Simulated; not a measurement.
# C2H9GaOSi: single points with varied inputs, part 2 of 2

Gaussian basis; the settings change from run to run. The steps go on from the part before.

### Step 7. wB97M-V/cc-pVTZ

Set apart from the defaults: density fitting with cc-pVTZ-jkfit, a point charge of -1.00 e beside it, relativity set to none.

The input, in.yaml:

```yaml
crystal:
  periodic: [false, false, false]
  atoms:
    - {symbol: C, position_ang: [-1.053684, 1.593906, 0.577468]}
    - {symbol: Ga, position_ang: [0.245331, 0.128751, 0.629376]}
    - {symbol: C, position_ang: [1.511480, -0.490827, 1.982343]}
    - {symbol: O, position_ang: [0.303156, -0.883317, -0.862436]}
    - {symbol: Si, position_ang: [-0.411122, -0.992068, -2.314884]}
    - {symbol: H, position_ang: [-1.044557, 2.185989, 1.493247]}
    - {symbol: H, position_ang: [-0.839241, 2.250869, -0.268886]}
    - {symbol: H, position_ang: [-2.059332, 1.193086, 0.428303]}
    - {symbol: H, position_ang: [2.488350, -0.655372, 1.523376]}
    - {symbol: H, position_ang: [1.174016, -1.450131, 2.383178]}
    - {symbol: H, position_ang: [1.617192, 0.211909, 2.809314]}
    - {symbol: H, position_ang: [-1.113410, -2.298248, -2.455738]}
    - {symbol: H, position_ang: [-1.419176, 0.091739, -2.522101]}
    - {symbol: H, position_ang: [0.600997, -0.886285, -3.402541]}
basis:
  gaussian: {orbitals: cc-pVTZ, fitting: {mean_field: cc-pVTZ-jkfit}, point_charges: [{charge: -1.00, position_ang: [5.573, -0.933, -0.891]}]}
hamiltonian: {xc: {name: wB97M-V}, pseudopotentials: {relativity: none}}
```

The run is started by

```bash
dft run in.yaml --threads 2 --pin off --events-out ev --progress --plain --max-ram 22528MiB --backend cuda --devices 0, --max-vram 18GiB
```

Log (excerpt; [...] marks lines left out):

```text
Functional definition: wB97M-V
  name "wB97M-V"
  cite "Mardirossian & Head-Gordon, J. Chem. Phys. 144, 214110 (2016) doi:10.1063/1.4952647"
  cite "Becke, J. Chem. Phys. 107, 8554 (1997) doi:10.1063/1.475007"
  cite "Vydrov & Van Voorhis, J. Chem. Phys. 133, 244103 (2010) doi:10.1063/1.3521275"
  # Of w^i u^j: cxij and so on, Table III.
[...]
  gx(w, u) = 1 - cx + cx01*u + cx10*w
  gss(w, u) = css00 + css04*u^4 + css10*w + css20*w^2 + css43*w^4*u^3
  gos(w, u) = cos00 + cos10*w + (cos20 + cos21*u)*w^2 + (cos60 + cos61*u)*w^6
[...]
      + integral(e_c_pw_mod_opposite_spin*gos(b97_w_opposite, b97_u_opposite)) + vv10(b, c)
835 factors; integrals over basis functions are off by at most 7.3e-1 eV
835 factors; integrals over basis functions are off by at most 5.2e-7 eV
[...]
mean field -64523.03810131 eV, -2371.1779149371 hartree, gradient 5.6e-5 eV, S^2 0.000000; 0 other end points of the search recorded, 0 dependent functions left out
reference -64523.03816464 eV, -2371.1779172646 hartree; 37, 37 occupied and 256, 256 virtual orbitals, 835 factors
Total energy: -64523.03816464 eV, -2371.1779172646 hartree
```

Run time: 4.3 s. Hardware: 1 × H100 (card shared with other runs) with 2 threads of AMD EPYC 7R13, shared host; peak host memory 0.92 GiB.

### Step 8. BHLYP/6-31G*

This run has unrestricted orbitals, a point charge of -1.00 e beside it.

in.yaml, as its differences from that of step 7:

```diff
@@ -18,3 +18,5 @@
 basis:
-  gaussian: {orbitals: cc-pVTZ, fitting: {mean_field: cc-pVTZ-jkfit}, point_charges: [{charge: -1.00, position_ang: [5.573, -0.933, -0.891]}]}
-hamiltonian: {xc: {name: wB97M-V}, pseudopotentials: {relativity: none}}
+  gaussian: {orbitals: "6-31G*", point_charges: [{charge: -1.00, position_ang: [5.508, -0.959, 0.053]}]}
+magnetization: {spin_polarized: true, initial_magnetization: 0}
+hamiltonian: {xc: {name: BHLYP}}
+output: {forces: true}
```

The run is started by

```bash
dft run in.yaml --threads 2 --pin off --events-out ev --progress --plain --max-ram 22528MiB --backend cpu
```

Log (excerpt; [...] marks lines left out):

```text
Functional definition: BHLYP
  name "BHLYP"
  cite "Becke, J. Chem. Phys. 98, 1372 (1993) doi:10.1063/1.464304"
  cite "Becke, Phys. Rev. A 38, 3098 (1988) doi:10.1103/PhysRevA.38.3098"
  cite "Lee, Yang & Parr, Phys. Rev. B 37, 785 (1988) doi:10.1103/PhysRevB.37.785"
[...]
1174 factors; integrals over basis functions are off by at most 9.0e-4 eV
[...]
mean field -64514.30350222 eV, -2370.8569243412 hartree, gradient 7.3e-5 eV, S^2 0.000000; 0 other end points of the search recorded, 0 dependent functions left out
[...]
reference -64514.30371129 eV, -2370.8569320242 hartree; 37, 37 occupied and 80, 80 virtual orbitals, 1174 factors
Total energy: -64514.30371129 eV, -2370.8569320242 hartree
Atom 0 at    -1.053684     1.593906     0.577468 Å, force    -0.255661     0.207888    -0.081398 eV/Å
[...]
Atom 4 at    -0.411122    -0.992068    -2.314884 Å, force     0.399801    -0.041504     0.089153 eV/Å
Atom 5 at    -1.044557     2.185989     1.493247 Å, force    -0.005449    -0.079656    -0.140269 eV/Å
Atom 6 at    -0.839241     2.250869    -0.268886 Å, force    -0.036832    -0.075870     0.153820 eV/Å
Atom 7 at    -2.059332     1.193086     0.428303 Å, force     0.120343     0.096079     0.041803 eV/Å
Atom 8 at     2.488350    -0.655372     1.523376 Å, force    -0.087395     0.056376    -0.016984 eV/Å
Atom 9 at     1.174016    -1.450131     2.383178 Å, force     0.040816     0.136556    -0.037507 eV/Å
Atom 10 at     1.617192     0.211909     2.809314 Å, force    -0.008424    -0.104189    -0.094402 eV/Å
Atom 11 at    -1.113410    -2.298248    -2.455738 Å, force    -0.020884     0.149973    -0.066769 eV/Å
Atom 12 at    -1.419176     0.091739    -2.522101 Å, force     0.021421    -0.122021    -0.042262 eV/Å
Atom 13 at     0.600997    -0.886285    -3.402541 Å, force    -0.258663    -0.016203     0.058967 eV/Å
Dipole moment:     0.239897     0.222276     0.399208 e Å
```

It took 7 s on 2 threads of AMD EPYC 7R13, shared host.

Largest force 0.591 eV/Å, dipole 2.48 D, ⟨S²⟩ 0.000.

### Step 9. PBEsol/aug-cc-pVTZ

This run has atoms shaken by 0.15 Å, high accuracy.

The input, in.yaml:

```yaml
crystal:
  periodic: [false, false, false]
  atoms:
    - {symbol: C, position_ang: [-1.084002, 1.759741, 0.728487]}
    - {symbol: Ga, position_ang: [0.082073, -0.004954, 0.724793]}
    - {symbol: C, position_ang: [1.343493, -0.299351, 1.975473]}
    - {symbol: O, position_ang: [0.145750, -0.774440, -0.683465]}
    - {symbol: Si, position_ang: [-0.410759, -1.136600, -2.431882]}
    - {symbol: H, position_ang: [-0.721067, 2.266107, 1.692499]}
    - {symbol: H, position_ang: [-0.801289, 2.384707, -0.066223]}
    - {symbol: H, position_ang: [-2.096236, 0.977582, 0.368065]}
    - {symbol: H, position_ang: [2.515786, -0.730117, 1.398372]}
    - {symbol: H, position_ang: [1.102445, -1.281849, 2.439883]}
    - {symbol: H, position_ang: [1.696477, 0.313722, 2.738695]}
    - {symbol: H, position_ang: [-1.096868, -2.213105, -2.416454]}
    - {symbol: H, position_ang: [-1.352046, 0.048805, -2.653464]}
    - {symbol: H, position_ang: [0.559740, -0.859453, -3.365956]}
basis:
  gaussian: {orbitals: aug-cc-pVTZ}
hamiltonian: {xc: {name: PBEsol}}
accuracy: high
output: {forces: true}
```

The run is started by

```bash
dft run in.yaml --threads 2 --pin off --events-out ev --progress --plain --max-ram 22528MiB --backend cuda --devices 0, --max-vram 18GiB
```

Log (excerpt; [...] marks lines left out):

```text
Functional definition: PBEsol
  name "PBEsol"
  cite "Perdew et al., Phys. Rev. Lett. 100, 136406 (2008) doi:10.1103/PhysRevLett.100.136406"
  cite "Perdew, Burke & Ernzerhof, Phys. Rev. Lett. 77, 3865 (1996) doi:10.1103/PhysRevLett.77.3865"
  parent pbesol
[...]
6979 factors; integrals over basis functions are off by at most 4.6e-9 eV
[...]
mean field -64435.63408648 eV, -2367.9658766366 hartree, gradient 4.3e-8 eV, S^2 0.000000; 0 other end points of the search recorded, 0 dependent functions left out
[...]
reference -64435.63409703 eV, -2367.9658770243 hartree; 37, 37 occupied and 417, 417 virtual orbitals, 6979 factors
Total energy: -64435.63409703 eV, -2367.9658770243 hartree
Atom 0 at    -1.084002     1.759741     0.728487 Å, force    -0.864424    -4.126654     0.791413 eV/Å
Atom 1 at     0.082073    -0.004954     0.724793 Å, force    -1.818779     5.889475     2.771162 eV/Å
[...]
Atom 4 at    -0.410759    -1.136600    -2.431882 Å, force     1.338603     6.992076     5.341039 eV/Å
Atom 5 at    -0.721067     2.266107     1.692499 Å, force    -1.749827    -0.852802    -0.685364 eV/Å
Atom 6 at    -0.801289     2.384707    -0.066223 Å, force     0.277588     0.742831    -1.660807 eV/Å
Atom 7 at    -2.096236     0.977582     0.368065 Å, force     2.170124     3.120293     1.784000 eV/Å
Atom 8 at     2.515786    -0.730117     1.398372 Å, force    -3.339063     1.363660     1.319815 eV/Å
Atom 9 at     1.102445    -1.281849     2.439883 Å, force     0.030858     0.120484     0.257765 eV/Å
Atom 10 at     1.696477     0.313722     2.738695 Å, force     0.303051     1.589713     1.443720 eV/Å
Atom 11 at    -1.096868    -2.213105    -2.416454 Å, force    -2.900536    -5.402325    -0.094979 eV/Å
Atom 12 at    -1.352046     0.048805    -2.653464 Å, force    -0.013268    -0.437101    -0.093076 eV/Å
Atom 13 at     0.559740    -0.859453    -3.365956 Å, force     2.225227    -0.076451    -1.642001 eV/Å
Dipole moment:     0.071221    -0.376125    -0.148342 e Å
```

It took 17 s on 1 × H100 (card shared with other runs) with 2 threads of AMD EPYC 7R13, shared host; peak host memory 1.7 GiB.

Largest force 9.961 eV/Å, dipole 1.97 D.

### Step 10. BLYP/aug-cc-pVDZ

This run has charge -1, multiplicity 2, atoms shaken by 0.03 Å, the search for lower states set to off.

The input, in.yaml:

```yaml
crystal:
  periodic: [false, false, false]
  atoms:
    - {symbol: C, position_ang: [-1.087366, 1.634175, 0.536645]}
    - {symbol: Ga, position_ang: [0.202508, 0.144332, 0.561931]}
    - {symbol: C, position_ang: [1.540824, -0.496818, 1.973216]}
    - {symbol: O, position_ang: [0.300159, -0.833740, -0.851109]}
    - {symbol: Si, position_ang: [-0.376471, -0.947628, -2.309718]}
    - {symbol: H, position_ang: [-1.045283, 2.191124, 1.519337]}
    - {symbol: H, position_ang: [-0.845284, 2.255598, -0.297119]}
    - {symbol: H, position_ang: [-2.115884, 1.257410, 0.394696]}
    - {symbol: H, position_ang: [2.515716, -0.673156, 1.502754]}
    - {symbol: H, position_ang: [1.171765, -1.490730, 2.355348]}
    - {symbol: H, position_ang: [1.610459, 0.249764, 2.771718]}
    - {symbol: H, position_ang: [-1.071169, -2.298372, -2.430968]}
    - {symbol: H, position_ang: [-1.441557, 0.058353, -2.550019]}
    - {symbol: H, position_ang: [0.631975, -0.896636, -3.386066]}
basis:
  gaussian: {orbitals: aug-cc-pVDZ}
total_charge: -1
magnetization: {spin_polarized: true, initial_magnetization: 1}
hamiltonian: {xc: {name: BLYP}}
scf: {lower_state_search: off}
```

The run is started by

```bash
dft run in.yaml --threads 2 --pin off --events-out ev --progress --plain --max-ram 22528MiB --backend cpu
```

Log (excerpt; [...] marks lines left out):

```text
Functional definition: BLYP
  name "BLYP"
  cite "Becke, Phys. Rev. A 38, 3098 (1988) doi:10.1103/PhysRevA.38.3098"
  cite "Lee, Yang & Parr, Phys. Rev. B 37, 785 (1988) doi:10.1103/PhysRevB.37.785"
[...]
1990 factors; their error is unknown
[...]
mean field -64523.88451942 eV, -2371.2090202288 hartree, gradient 4.7e-6 eV, S^2 0.750075; 0 other end points of the search recorded, 0 dependent functions left out
reference -64523.88503967 eV, -2371.2090393477 hartree; 38, 37 occupied and 175, 176 virtual orbitals, 1990 factors
Total energy: -64523.88503967 eV, -2371.2090393477 hartree
Checks for a lower state left out: stability, starts, cluster_reference, orbital_swaps, neighbouring_geometries, increment
```

It took 7 s on 2 threads of AMD EPYC 7R13, shared host.

⟨S²⟩ 0.750.

### Step 11. All runs side by side

```tsv
level	charge	multiplicity	geometry	functions	energy (eV)	time
HSE06/def2-SVP	0	1	shaken	137	-64497.303	3.1 s
B3LYP/def2-TZVP	0	1	relaxed	232	-64529.989	5.5 s
r2SCAN50/def2-TZVP	0	1	scaled	232	-64508.530	48 s
MP2/6-31G*	0	1	shaken, point charge	117	-64444.360	2.2 s
HSE06/def2-SVP	1	2	shaken	137	-64485.924	12 s
wB97M-V/cc-pVTZ	0	1	relaxed, point charge	293	-64523.038	4.3 s
BHLYP/6-31G*	0	1	relaxed, point charge	117	-64514.304	7 s
PBEsol/aug-cc-pVTZ	0	1	shaken	454	-64435.634	17 s
BLYP/aug-cc-pVDZ	-1	2	shaken	213	-64523.885	7 s
```

### Step 12. Results

What follows sums up all 2 parts.

| quantity | value |
| --- | --- |
| runs | 9 |
| quickest | MP2/6-31G*, 2.2 s |
| slowest | r2SCAN50/def2-TZVP, 48 s |

**Reading.** The runs differ in state or geometry as well as level, so their energies can't be set against each other. r2SCAN50/def2-TZVP took 22 times as long as MP2/6-31G*. The jobs differ in tasks and options as well as level.
